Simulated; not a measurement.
# SnP3: one candidate structure

Where does SnP3 go from the start given, LaBr3 type (P6_3/m, No. 176)?

Computed with an electronic-structure code (DFT PBE, scalar-relativistic, plane waves, PAW, unless a step's input says otherwise).

**1. Starting point**

The structure is hexagonal, space group P6_3/m (No. 176). Conventional cell: a = 6.971 Å, b = 6.971 Å, c = 3.949 Å, α = 90.00°, β = 90.00°, γ = 120.00°. Sn (site symmetry -6) is surrounded by 9 P at 2.71 to 2.76 Å. P (site symmetry m) has 3 Sn at 2.71 to 2.76 Å as nearest neighbours.

As a file:

```cif
data_structure
_symmetry_space_group_name_H-M 'P6_3/m'
_symmetry_Int_Tables_number 176
_cell_length_a 6.9712
_cell_length_b 6.9712
_cell_length_c 3.9490
_cell_angle_alpha 90.000
_cell_angle_beta 90.000
_cell_angle_gamma 120.000
_cell_volume 166.20
loop_
_atom_site_label
_atom_site_type_symbol
_atom_site_symmetry_multiplicity
_atom_site_Wyckoff_symbol
_atom_site_fract_x
_atom_site_fract_y
_atom_site_fract_z
_atom_site_occupancy
Sn1 Sn 2 c 0.33333 0.66667 0.25000 1
P1 P 6 h 0.38506 0.29878 0.25000 1
```

This is candidate A: LaBr3 type (P6_3/m, No. 176).

**2. Probe: one point at the start (candidate A)**

Contents of input.yaml:

```yaml
crystal:
  lattice:
    - [6.9711690086, 0.0, 0.0]
    - [-3.4855845042, 6.0372094555, 0.0]
    - [0.0, 0.0, 3.9490277185]
  atoms:
    - { symbol: Sn, position: [0.3333333333, 0.6666666667, 0.25] }
    - { symbol: Sn, position: [0.6666666667, 0.3333333333, 0.75] }
    - { symbol: P, position: [0.38506, 0.29878, 0.25] }
    - { symbol: P, position: [0.08628, 0.38506, 0.75] }
    - { symbol: P, position: [0.70122, 0.08628, 0.25] }
    - { symbol: P, position: [0.61494, 0.70122, 0.75] }
    - { symbol: P, position: [0.91372, 0.61494, 0.25] }
    - { symbol: P, position: [0.29878, 0.91372, 0.75] }
basis:
  ecutwfc: 420
kpoints:
  mp_grid: { grid: [3, 3, 4] }
hamiltonian:
  xc: pbe
scf:
  occupations: { method: gaussian, width: 0.1 }
  lower_state_search: "off"
output:
  forces: true
  stress: true
  eigenvalues: true
```

Output (excerpt; [...] marks lines left out):

```text
Warning: RAYON_NUM_THREADS=1 ignored (pool sized by the plan → 1); use --threads N
[...]
Pseudopotentials: kind: paw
Pseudopotential: Sn, paw, valence charge 14, recommended cutoff 420 eV (normal), Sn.paw
Pseudopotential: P, paw, valence charge 5, recommended cutoff 420 eV (normal), P.paw
Functional definition: PBE
[...]
Crystal: 8 atoms, lattice volume = 166.200 Å³
Basis set: ecut = 420 eV, 3283 PW (Γ), exchange–correlation on 96×96×54 points (8 copies of the dense FFT grid, shifted against one another)
Bands: 37, of which v1, the nominal top of the filled ones, is band 29 counted from 1 (28 counted from 0)
Symmetry: 12 space group operations
Space group: P63/m (ITA 176), of the structure as read, at distance tolerance 5.5e-5 Å
[...]
Entropy (-TS):   -0.032015 eV (-4.002 meV/atom)
Fermi energy:    8.495794 eV
[...]
--- Forces (eV/Å), atoms counted from 1 ---
  atom   1  Sn    -0.00000000     0.00000000     0.00000000
  atom   2  Sn     0.00000000     0.00000000     0.00000000
  atom   3  P     -0.98191772    -0.63525551     0.00000000
  atom   4  P      0.05918856    -1.16799344     0.00000000
  atom   5  P      1.04110627    -0.53273793     0.00000000
  atom   6  P      0.98191772     0.63525551     0.00000000
  atom   7  P     -0.05918856     1.16799344     0.00000000
  atom   8  P     -1.04110627     0.53273793     0.00000000
[...]
--- Stress (GPa, compression-positive) ---
        1.372759      -0.000000       0.000000
        0.000000       1.372759       0.000000
        0.000000       0.000000       1.355734
  P = ⅓ Tr σ = 1.3671 GPa (13.671 kbar)
--- Band table (eV; the first three rows and the last of 9) ---
[...]
```

Run time: 4.2 s. Hardware: 1 thread of an x86-64 CPU, shared host; peak memory 0.45 GiB.

Read-out: pressure 1.4 GPa, largest force 1.17 eV/Å, gap on this mesh none (metal). With stress or forces this large, a rough relaxation on a coarse mesh goes ahead of the careful one.

**3. A loose first relaxation (candidate A)**

input.yaml: that of step 2 with these lines changed.

```diff
@@ -27 +27,6 @@
   eigenvalues: true
+relax:
+  adjacent_minimum: "off"
+  f_tol: 0.04
+  max_steps: 70
+  cell: { stress_tol: 0.4 }
```

Output:

```text
Warning: RAYON_NUM_THREADS=1 ignored (pool sized by the plan → 1); use --threads N
Engine: dft, x86_64-unknown-linux-gnu
[... 4 set-up lines as earlier in the session ...]
  parameter kappa = 0.804
  parameter beta = 0.06672455060314922
  exchange = pbe_x(kappa = kappa, mu = beta*pi^2/3)
  correlation = pbe_c(beta = beta)
Crystal: 8 atoms, lattice volume = 166.200 Å³
Basis set: ecut = 420 eV, 3283 PW (Γ), exchange–correlation on 96×96×54 points (8 copies of the dense FFT grid, shifted against one another)
Bands: 37, of which v1, the nominal top of the filled ones, is band 29 counted from 1 (28 counted from 0)
[... 2 set-up lines as earlier in the session ...]
k-points: 9 of 36
Non-local potential: Sn, projectors of the file, l = 0: 2, l = 1: 2, l = 2: 2, l = 3: 2
Non-local potential: P, projectors of the file, l = 0: 2, l = 1: 2, l = 2: 2
PAW form: soft (Blöchl's): semilocal exchange-correlation on the pseudo side does not see the compensation charge
PAW one-centre angular grid: Sn, 590 points (default); XC on 64 Gauss nodes
PAW one-centre angular grid: P, 110 points (default); XC on 64 Gauss nodes
Initial density: superposition of atomic densities (neutral atoms: chi_scale 0, normalization atom), corrected by the library's trained network
Initial wavefunctions: pseudopotential atomic-orbital guess
Functional: x = pbe(κ = 0.804, μ = 0.2195149727645171), c = pbe(β = 0.06672455060314922)
SCF iter   1: F=—  HF=-16575.015799 eV  |F-HF|=—  |Δ(HF+E_count)|=         —  Δρ=3.06e-3  dr2=1.36e-2  ethr=1.77e-3  ⟨swp⟩=8.0  Hψ=1667  notcnv=0
preconditioner: auto → LDOS  [metal: Δε(μ)=0.073 eV  Ē_g=12.665 eV  σ=0.100 eV  W_gap=0.39  n_scr=32 (ndim 8)  ℏωp=21.9 eV  f_vac=0.013  D(μ)=6.28/eV (n_scr^D=44)  β→1.0]
SCF iter   2: F=—  HF=-16575.014207 eV  |F-HF|=—  |Δ(HF+E_count)|=   1.59e-3  Δρ=1.20e-3  dr2=1.73e-3  ethr=2.34e-5  ⟨swp⟩=2.0  Hψ=680  notcnv=0
SCF iter   3: F=—  HF=-16575.013570 eV  |F-HF|=—  |Δ(HF+E_count)|=   6.37e-4  Δρ=3.15e-4  dr2=1.69e-4  ethr=2.98e-6  ⟨swp⟩=2.0  Hψ=594  notcnv=0
SCF iter   4: F=—  HF=-16575.013514 eV  |F-HF|=—  |Δ(HF+E_count)|=   5.55e-5  Δρ=6.44e-5  dr2=1.13e-5  ethr=2.92e-7  ⟨swp⟩=2.0  Hψ=592  notcnv=0
SCF iter   5: F=—  HF=-16575.013509 eV  |F-HF|=—  |Δ(HF+E_count)|=   5.27e-6  Δρ=2.10e-5  dr2=1.01e-6  ethr=1.95e-8  ⟨swp⟩=2.0  Hψ=457  notcnv=0
SCF iter   6: F=—  HF=-16575.013509 eV  |F-HF|=—  |Δ(HF+E_count)|=   8.84e-8  Δρ=6.19e-6  dr2=1.80e-7  ethr=1.72e-10  ⟨swp⟩=11.9  Hψ=1774  notcnv=0
SCF iter   7: F=-16575.013509 eV  HF=-16575.013509 eV  |F-HF|=8.29e-10  |Δ(HF+E_count)|=   2.59e-8  Δρ=1.57e-6  dr2=5.81e-9  ethr=1.72e-10  ⟨swp⟩=5.0  Hψ=1165  notcnv=0
SCF 1 converged in 7 iterations: F = -16575.013509 eV  dr2 = 5.81e-9
relax step   1: F+E_penalty+E_count = -16575.01350910 eV  Δ(F+E_penalty+E_count) = +0.000e0 eV  max|allowed force component| = 1.168e0 eV/Å  Δτ_max = 0.0000 Å  P = +1.367 GPa  Ω = 166.200 Å³  (7 SCF iters, dr2 threshold 1.00e-7 eV, accepted)
Crystal: 8 atoms, lattice volume = 163.315 Å³
Basis set: ecut = 420 eV, 3235 PW (Γ), exchange–correlation on 96×96×54 points (8 copies of the dense FFT grid, shifted against one another)
Initial density: handed on by an earlier stage of this run
Initial wavefunctions: those handed on with the density
iter 1 solved again at ethr=8.26e-5 eV; its pass at ethr=3.10e-3 eV (dr2=4.79e-2 eV) is discarded
SCF iter   1: F=—  HF=-16576.400478 eV  |F-HF|=—  |Δ(HF+E_count)|=         —  Δρ=6.43e-3  dr2=4.78e-2  ethr=8.26e-5  ⟨swp⟩=2.2  Hψ=2066  notcnv=0
preconditioner: auto → Resta (q_TF=auto, 2.296 Å⁻¹)  ε∞=4.1  [insulator: Δε(μ)=0.197 eV  Ē_g=12.659 eV  σ=0.100 eV  W_gap=0.70  n_scr=32 (ndim 8)  ℏωp=22.1 eV  f_vac=0.000  D(μ)=3.00/eV (n_scr^D=14)  ε∞_Penn≈4.1]
SCF iter   2: F=—  HF=-16576.397633 eV  |F-HF|=—  |Δ(HF+E_count)|=   2.85e-3  Δρ=3.66e-3  dr2=1.61e-2  ethr=8.24e-5  ⟨swp⟩=1.0  Hψ=333  notcnv=0
SCF iter   3: F=—  HF=-16576.396752 eV  |F-HF|=—  |Δ(HF+E_count)|=   8.80e-4  Δρ=2.32e-4  dr2=7.73e-5  ethr=2.78e-5  ⟨swp⟩=2.4  Hψ=467  notcnv=0
SCF iter   4: F=—  HF=-16576.396780 eV  |F-HF|=—  |Δ(HF+E_count)|=   2.80e-5  Δρ=7.88e-5  dr2=8.77e-6  ethr=1.33e-7  ⟨swp⟩=2.2  Hψ=630  notcnv=0
iter 5 did not close the SCF: its close was put off for the readings that it lacked (scf_convergence_deferred on its scf_iter line)
SCF iter   5: F=-16576.396785 eV  HF=-16576.396785 eV  |F-HF|=1.27e-7  |Δ(HF+E_count)|=   4.93e-6  Δρ=1.01e-5  dr2=1.42e-7  ethr=1.51e-8  ⟨swp⟩=2.7  Hψ=576  notcnv=0
SCF iter   6: F=-16576.396785 eV  HF=-16576.396785 eV  |F-HF|=1.11e-8  |Δ(HF+E_count)|=   1.48e-7  Δρ=2.28e-6  dr2=7.76e-9  ethr=2.45e-10  ⟨swp⟩=6.2  Hψ=1600  notcnv=0
SCF 2 converged in 6 iterations: F = -16576.396785 eV  dr2 = 7.76e-9
relax step   2: F+E_penalty+E_count = -16576.39678538 eV  Δ(F+E_penalty+E_count) = -1.383e0 eV  max|allowed force component| = 1.009e0 eV/Å  Δτ_max = 0.1949 Å  P = -2.708 GPa  Ω = 163.315 Å³  energy of the carried Pulay correction = +7.367e-4 eV  (6 SCF iters, dr2 threshold 8.00e-7 eV, accepted)
Crystal: 8 atoms, lattice volume = 158.604 Å³
Basis set: ecut = 420 eV, 3115 PW (Γ), exchange–correlation on 96×96×54 points (8 copies of the dense FFT grid, shifted against one another)
iter 1 solved again at ethr=8.65e-5 eV; its pass at ethr=3.10e-3 eV (dr2=5.01e-2 eV) is discarded
SCF iter   1: F=—  HF=-16577.613730 eV  |F-HF|=—  |Δ(HF+E_count)|=         —  Δρ=6.91e-3  dr2=5.05e-2  ethr=8.65e-5  ⟨swp⟩=1.9  Hψ=2205  notcnv=0
preconditioner: auto → Kerker (q_TF=auto, 2.307 Å⁻¹)  [metal: Δε(μ)=0.073 eV  Ē_g=12.831 eV  σ=0.100 eV  W_gap=0.35  n_scr=32 (ndim 8)  ℏωp=22.5 eV  f_vac=0.000  D(μ)=6.85/eV (n_scr^D=68)]
SCF iter   2: F=—  HF=-16577.610748 eV  |F-HF|=—  |Δ(HF+E_count)|=   2.98e-3  Δρ=4.16e-3  dr2=1.78e-2  ethr=8.65e-5  ⟨swp⟩=1.1  Hψ=336  notcnv=0
SCF iter   3: F=—  HF=-16577.610491 eV  |F-HF|=—  |Δ(HF+E_count)|=   2.57e-4  Δρ=4.60e-4  dr2=5.46e-4  ethr=3.07e-5  ⟨swp⟩=2.8  Hψ=505  notcnv=0
SCF iter   4: F=—  HF=-16577.610514 eV  |F-HF|=—  |Δ(HF+E_count)|=   2.34e-5  Δρ=1.43e-4  dr2=5.53e-5  ethr=9.42e-7  ⟨swp⟩=3.0  Hψ=635  notcnv=0
SCF iter   5: F=—  HF=-16577.610520 eV  |F-HF|=—  |Δ(HF+E_count)|=   6.09e-6  Δρ=3.37e-5  dr2=2.34e-6  ethr=9.54e-8  ⟨swp⟩=2.9  Hψ=626  notcnv=0
SCF iter   6: F=-16577.610521 eV  HF=-16577.610521 eV  |F-HF|=8.86e-9  |Δ(HF+E_count)|=   1.48e-6  Δρ=8.31e-6  dr2=2.10e-7  ethr=1.38e-9  ⟨swp⟩=9.7  Hψ=1616  notcnv=0
SCF 3 converged in 6 iterations: F = -16577.610521 eV  dr2 = 2.10e-7
relax step   3: F+E_penalty+E_count = -16577.61052145 eV  Δ(F+E_penalty+E_count) = -1.214e0 eV  max|allowed force component| = 7.954e-1 eV/Å  Δτ_max = 0.1950 Å  P = -3.908 GPa  Ω = 158.604 Å³  energy of the carried Pulay correction = +1.967e-3 eV  (6 SCF iters, dr2 threshold 8.00e-7 eV, accepted)
[... from here on, the SCF cycles and remarks between the steps are left out ...]
relax step   4: F+E_penalty+E_count = -16578.81348056 eV  Δ(F+E_penalty+E_count) = -1.203e0 eV  max|allowed force component| = 5.747e-1 eV/Å  Δτ_max = 0.1976 Å  P = -1.036 GPa  Ω = 149.840 Å³  energy of the carried Pulay correction = +4.355e-3 eV  (6 SCF iters, dr2 threshold 8.00e-7 eV, accepted)
relax step   5: F+E_penalty+E_count = -16579.42083075 eV  Δ(F+E_penalty+E_count) = -6.074e-1 eV  max|allowed force component| = 2.974e-1 eV/Å  Δτ_max = 0.1255 Å  P = +3.512 GPa  Ω = 144.875 Å³  energy of the carried Pulay correction = +5.768e-3 eV  (6 SCF iters, dr2 threshold 8.00e-7 eV, accepted)
relax step   6: F+E_penalty+E_count = -16579.69393506 eV  Δ(F+E_penalty+E_count) = -2.731e-1 eV  max|allowed force component| = 2.456e-1 eV/Å  Δτ_max = 0.0252 Å  P = +4.247 GPa  Ω = 145.721 Å³  energy of the carried Pulay correction = +5.524e-3 eV  (6 SCF iters, dr2 threshold 8.00e-7 eV, accepted)
relax step   7: F+E_penalty+E_count = -16580.07749603 eV  Δ(F+E_penalty+E_count) = -3.836e-1 eV  max|allowed force component| = 3.909e-1 eV/Å  Δτ_max = 0.2000 Å  P = -1.260 GPa  Ω = 155.726 Å³  energy of the carried Pulay correction = +2.737e-3 eV  (6 SCF iters, dr2 threshold 8.00e-7 eV, accepted)
relax step   8: F+E_penalty+E_count = -16580.27887499 eV  Δ(F+E_penalty+E_count) = -2.014e-1 eV  max|allowed force component| = 3.716e-1 eV/Å  Δτ_max = 0.1955 Å  P = -2.442 GPa  Ω = 156.888 Å³  energy of the carried Pulay correction = +2.425e-3 eV  (6 SCF iters, dr2 threshold 8.00e-7 eV, accepted)
relax step   9: F+E_penalty+E_count = -16580.39755807 eV  Δ(F+E_penalty+E_count) = -1.187e-1 eV  max|allowed force component| = 1.688e-1 eV/Å  Δτ_max = 0.0830 Å  P = -1.871 GPa  Ω = 155.225 Å³  energy of the carried Pulay correction = +2.873e-3 eV  (6 SCF iters, dr2 threshold 8.00e-7 eV, accepted)
relax step  10: F+E_penalty+E_count = -16580.44886031 eV  Δ(F+E_penalty+E_count) = -5.130e-2 eV  max|allowed force component| = 1.588e-2 eV/Å  Δτ_max = 0.0886 Å  P = -0.447 GPa  Ω = 152.323 Å³  energy of the carried Pulay correction = +3.665e-3 eV  (6 SCF iters, dr2 threshold 8.00e-7 eV, accepted)
relax step  11: F+E_penalty+E_count = -16580.45118596 eV  Δ(F+E_penalty+E_count) = -2.326e-3 eV  max|allowed force component| = 6.078e-3 eV/Å  Δτ_max = 0.0165 Å  P = -0.037 GPa  Ω = 151.459 Å³  energy of the carried Pulay correction = +3.904e-3 eV  (6 SCF iters, dr2 threshold 8.00e-7 eV, accepted)
Basis set: ecut = 420 eV, 2975 PW (Γ), exchange–correlation on 100×100×48 points (8 copies of the dense FFT grid, shifted against one another)
Initial wavefunctions: pseudopotential atomic-orbital guess (no wavefunctions were taken with the density)
iter 1 solved again at ethr=5.81e-7 eV; its pass at ethr=3.10e-3 eV (dr2=3.37e-4 eV) is discarded
SCF iter   1: F=—  HF=-16580.451117 eV  |F-HF|=—  |Δ(HF+E_count)|=         —  Δρ=8.38e-5  dr2=1.20e-6  ethr=5.81e-7  ⟨swp⟩=3.3  Hψ=2455  notcnv=0
preconditioner: auto → Resta (q_TF=auto, 2.325 Å⁻¹)  ε∞=3.9  [insulator: Δε(μ)=0.441 eV  Ē_g=13.475 eV  σ=0.100 eV  W_gap=0.55  n_scr=32 (ndim 8)  ℏωp=23.0 eV  f_vac=0.000  D(μ)=3.03/eV (n_scr^D=14)  ε∞_Penn≈3.9]
SCF iter   2: F=—  HF=-16580.451107 eV  |F-HF|=—  |Δ(HF+E_count)|=   9.66e-6  Δρ=4.44e-5  dr2=3.37e-7  ethr=2.06e-9  ⟨swp⟩=2.4  Hψ=596  notcnv=0
SCF iter   3: F=—  HF=-16580.451110 eV  |F-HF|=—  |Δ(HF+E_count)|=   2.46e-6  Δρ=2.94e-6  dr2=6.86e-9  ethr=5.82e-10  ⟨swp⟩=2.0  Hψ=604  notcnv=0
iter 4 did not close the SCF: its close was put off for the readings that it lacked (scf_convergence_deferred on its scf_iter line)
SCF iter   4: F=-16580.451110 eV  HF=-16580.451110 eV  |F-HF|=5.86e-10  |Δ(HF+E_count)|=   3.69e-9  Δρ=1.25e-6  dr2=1.26e-9  ethr=1.18e-11  ⟨swp⟩=2.0  Hψ=599  notcnv=0
iter 5 did not close the SCF: its close was put off for the readings that it lacked (scf_convergence_deferred on its scf_iter line)
SCF iter   5: F=-16580.451110 eV  HF=-16580.451110 eV  |F-HF|=8.37e-11  |Δ(HF+E_count)|=  1.64e-10  Δρ=3.23e-7  dr2=8.69e-11  ethr=2.17e-12  ⟨swp⟩=2.0  Hψ=536  notcnv=0
SCF iter   6: F=-16580.451110 eV  HF=-16580.451110 eV  |F-HF|=3.64e-12  |Δ(HF+E_count)|=  2.91e-11  Δρ=7.60e-8  dr2=6.35e-12  ethr=1.00e-12  ⟨swp⟩=5.3  Hψ=1302  notcnv=0
SCF 12 converged in 6 iterations: F = -16580.451110 eV  dr2 = 6.35e-12
relax step  12: F+E_penalty+E_count = -16580.45110978 eV  Δ(F+E_penalty+E_count) = +7.619e-5 eV  max|allowed force component| = 6.042e-3 eV/Å  Δτ_max = 0.0000 Å  P = -0.043 GPa  Ω = 151.459 Å³  stress off target by 7.71e-2 GPa  SCF on the basis re-selected at this cell (its energy is not comparable with the rows above)  (6 SCF iters)
basis re-selected at this cell: Δ(F+E_penalty+E_count) = +7.619e-5 eV, ΔP = -0.006 GPa vs the last step (what re-selecting the basis moved, of the pressure what is left beyond the Pulay correction that the steps carried, after the strain that the cell walked since its last selection, with what the two solves' SCF thresholds leave and, on support functions, any second-order correction that the steps lacked; it is no measure of the basis error at this ecutwfc). The dense FFT grid was sized anew with the basis: this SCF ran on 50×50×24 points, the steps before it on 48×48×27, so part of this shift can come from that change (see relax.cell in the input reference). This SCF's stress stands 7.71e-2 GPa from its target on what of the cell is left free (relax.cell.stress_tol is 4.00e-1 GPa) and its largest allowed force component is 6.04e-3 eV/Å (relax.f_tol is 4.00e-2 eV/Å): within both
SCF converged after 6 iterations
Free energy (F): -16580.451110 eV
Harris-Foulkes:  -16580.451110 eV  (|F-HF|=3.64e-12)
Internal energy: -16580.435965 eV  (E = F + TS)
E sigma→0 (E₀):  -16580.443537 eV
Entropy (-TS):   -0.015145 eV (-1.893 meV/atom)
Fermi energy:    9.659468 eV
--- Per-component energies (eV) ---
  E_band       = -80.721708
  E_kinetic    = 790.619677
  E_local      = -2229.582483  (includes V_loc(G=0)·N_el)
  E_nonlocal   = 136.169766
  E_hartree    = 1265.040431
  E_xc         = -1133.900151
  E_vxc        = -556.759747  (∫ρ·V_xc dr)
  E_paw        = -11685.606416  (= ΣΔE_a)
  E_vpaw       = -751.249842  (= ΣTr[D̂ρ^β])
  E_aug_tail   = 0.000019  (compensation charges beyond the density's cutoff)
  E_ewald      = -3723.176808
  E_smearing   = -0.015145  (= −TS)
  E_closure    = -0.000000  (closes the sum)
  Σ components = -16580.451110   (vs F -16580.451110, Δ=0.00e0)
--- Forces (eV/Å), atoms counted from 1 ---
  atom   1  Sn     0.00000000    -0.00000000     0.00000000
  atom   2  Sn     0.00000000     0.00000000     0.00000000
  atom   3  P      0.00604130     0.00161943     0.00000000
  atom   4  P      0.00161819     0.00604164     0.00000000
  atom   5  P     -0.00442312     0.00442221     0.00000000
  atom   6  P     -0.00604130    -0.00161943     0.00000000
  atom   7  P     -0.00161819    -0.00604164     0.00000000
  atom   8  P      0.00442312    -0.00442221     0.00000000
  max |Σ_I F_I| component: 8.67e-18 eV/Å
--- Stress (GPa, compression-positive) ---
       -0.025964       0.000000       0.000000
       -0.000000      -0.025964       0.000000
        0.000000       0.000000      -0.077079
  P = ⅓ Tr σ = -0.0430 GPa (-0.430 kbar)
--- Band table (eV; the first three rows and the last of 9) ---
  k-point 0: bands = ["-11.6803", "-11.6798", "-11.5798", "-11.5798", "-11.5783", "-11.5783", "-11.5703", "-11.5703", "-11.5678", "-11.5678", "-5.0627", "-2.8285", "-2.8285", "0.1115", "0.1115", "0.3342", "0.7694", "5.8999", "6.3804", "6.5822", "6.7603", "6.7603", "8.2350", "8.2350", "8.2793", "8.4159", "8.4159", "8.7894", "8.7894", "11.4460", "11.4616", "11.4616", "12.5231", "12.5231", "12.5834", "13.0025", "13.0025"]
  k-point 1: bands = ["-11.6050", "-11.6047", "-11.6024", "-11.6024", "-11.5992", "-11.5992", "-11.5741", "-11.5741", "-11.5735", "-11.5735", "-4.2917", "-2.0996", "-2.0996", "0.6749", "0.6749", "0.7887", "1.5913", "2.2591", "4.4451", "4.4451", "6.6264", "7.0195", "7.0195", "7.4234", "7.9984", "7.9984", "8.0339", "9.3063", "9.3063", "10.0914", "10.2207", "10.6459", "10.6459", "12.2467", "13.1278", "13.1278", "13.8493"]
  k-point 2: bands = ["-11.6310", "-11.6310", "-11.6310", "-11.6310", "-11.5698", "-11.5698", "-11.5698", "-11.5698", "-11.5293", "-11.5293", "-2.0230", "-2.0230", "-0.0930", "-0.0930", "-0.0930", "-0.0930", "3.7051", "3.7051", "3.9226", "3.9226", "3.9226", "3.9226", "4.2356", "4.2356", "8.7828", "8.7828", "9.6505", "9.6505", "9.6505", "9.6505", "11.7595", "11.7595", "11.9776", "11.9776", "11.9776", "11.9776", "12.6057"]
  k-point 8: bands = ["-11.6308", "-11.6308", "-11.6308", "-11.6308", "-11.5701", "-11.5701", "-11.5701", "-11.5701", "-11.5291", "-11.5291", "-1.7604", "-1.7604", "-0.5455", "-0.5455", "-0.2552", "-0.2552", "2.8131", "2.8131", "3.9315", "3.9315", "6.2604", "6.2604", "6.3529", "6.3529", "6.7322", "6.7322", "7.6528", "7.6528", "8.9248", "8.9248", "9.3886", "9.3886", "10.5116", "10.5116", "13.8910", "13.8910", "14.3811"]
--- Relaxed structure (11 steps of the walk, 11 accepted, 1 SCFs on fresh bases) ---
  F+E_penalty+E_count = -16580.45110978 eV   max|allowed force component| = 6.042e-3 eV/Å   (the final SCF, on the basis selected at the relaxed cell)
  cell:  # Å, volume = 151.4594 Å³
    - [7.208306155362441, -5.969900631717512e-11, 0.0]
    - [-3.6041530776295194, 6.242576248829462, 0.0]
    - [0.0, 0.0, 3.3658832655396265]
  atoms:
    - { symbol: Sn, position: [0.33333333333333337, 0.6666666666666669, 0.24999999999999997] }
    - { symbol: Sn, position: [0.6666666666666666, 0.3333333333333333, 0.75] }
    - { symbol: P, position: [0.2923945839611565, 0.14655909185160793, 0.24999999999999997] }
    - { symbol: P, position: [0.14583549210954855, 0.2923945839611566, 0.75] }
    - { symbol: P, position: [0.8534409081483921, 0.14583549210954852, 0.24999999999999997] }
    - { symbol: P, position: [0.7076054160388436, 0.8534409081483919, 0.75] }
    - { symbol: P, position: [0.8541645078904516, 0.7076054160388439, 0.24999999999999997] }
    - { symbol: P, position: [0.1465590918516081, 0.8541645078904516, 0.75] }
```

Run time: 43 s. Hardware: 1 thread of an x86-64 CPU, shared host; peak memory 0.48 GiB.

The steps of the relaxation:

```csv
step,E - E(step 1) (eV/cell),largest force component (eV/Å),pressure (GPa),volume (Å³)
1,0.0000,1.1680,1.37,166.20
2,-1.3833,1.0087,-2.71,163.31
3,-2.5970,0.7954,-3.91,158.60
4,-3.8000,0.5747,-1.04,149.84
5,-4.4073,0.2974,3.51,144.88
6,-4.6804,0.2456,4.25,145.72
7,-5.0640,0.3909,-1.26,155.73
8,-5.2654,0.3716,-2.44,156.89
9,-5.3840,0.1688,-1.87,155.22
10,-5.4354,0.0159,-0.45,152.32
11,-5.4377,0.0061,-0.04,151.46
12,-5.4376,0.0060,-0.04,151.46
```

Step 1 is the start. Step 12 repeats the geometry before it on a plane-wave basis chosen anew for that cell, so its energy need not be comparable with the rows above.

|  | before | after | change |
| --- | --- | --- | --- |
| a (Å) | 6.971 | 7.208 | +3.4 % |
| b (Å) | 6.971 | 7.208 | +3.4 % |
| c (Å) | 3.949 | 3.366 | -14.8 % |
| volume (Å³/atom) | 20.78 | 18.93 | -8.9 % |
| shortest distance (Å) | 2.709 | 2.483 | -8.3 % |
| space group (0.01 Å) | P6_3/m | P6_3/mmc | changed |

The run keeps the 12 symmetry operations of the start, so it could not have lowered the symmetry.

[end of part 1 of 3]
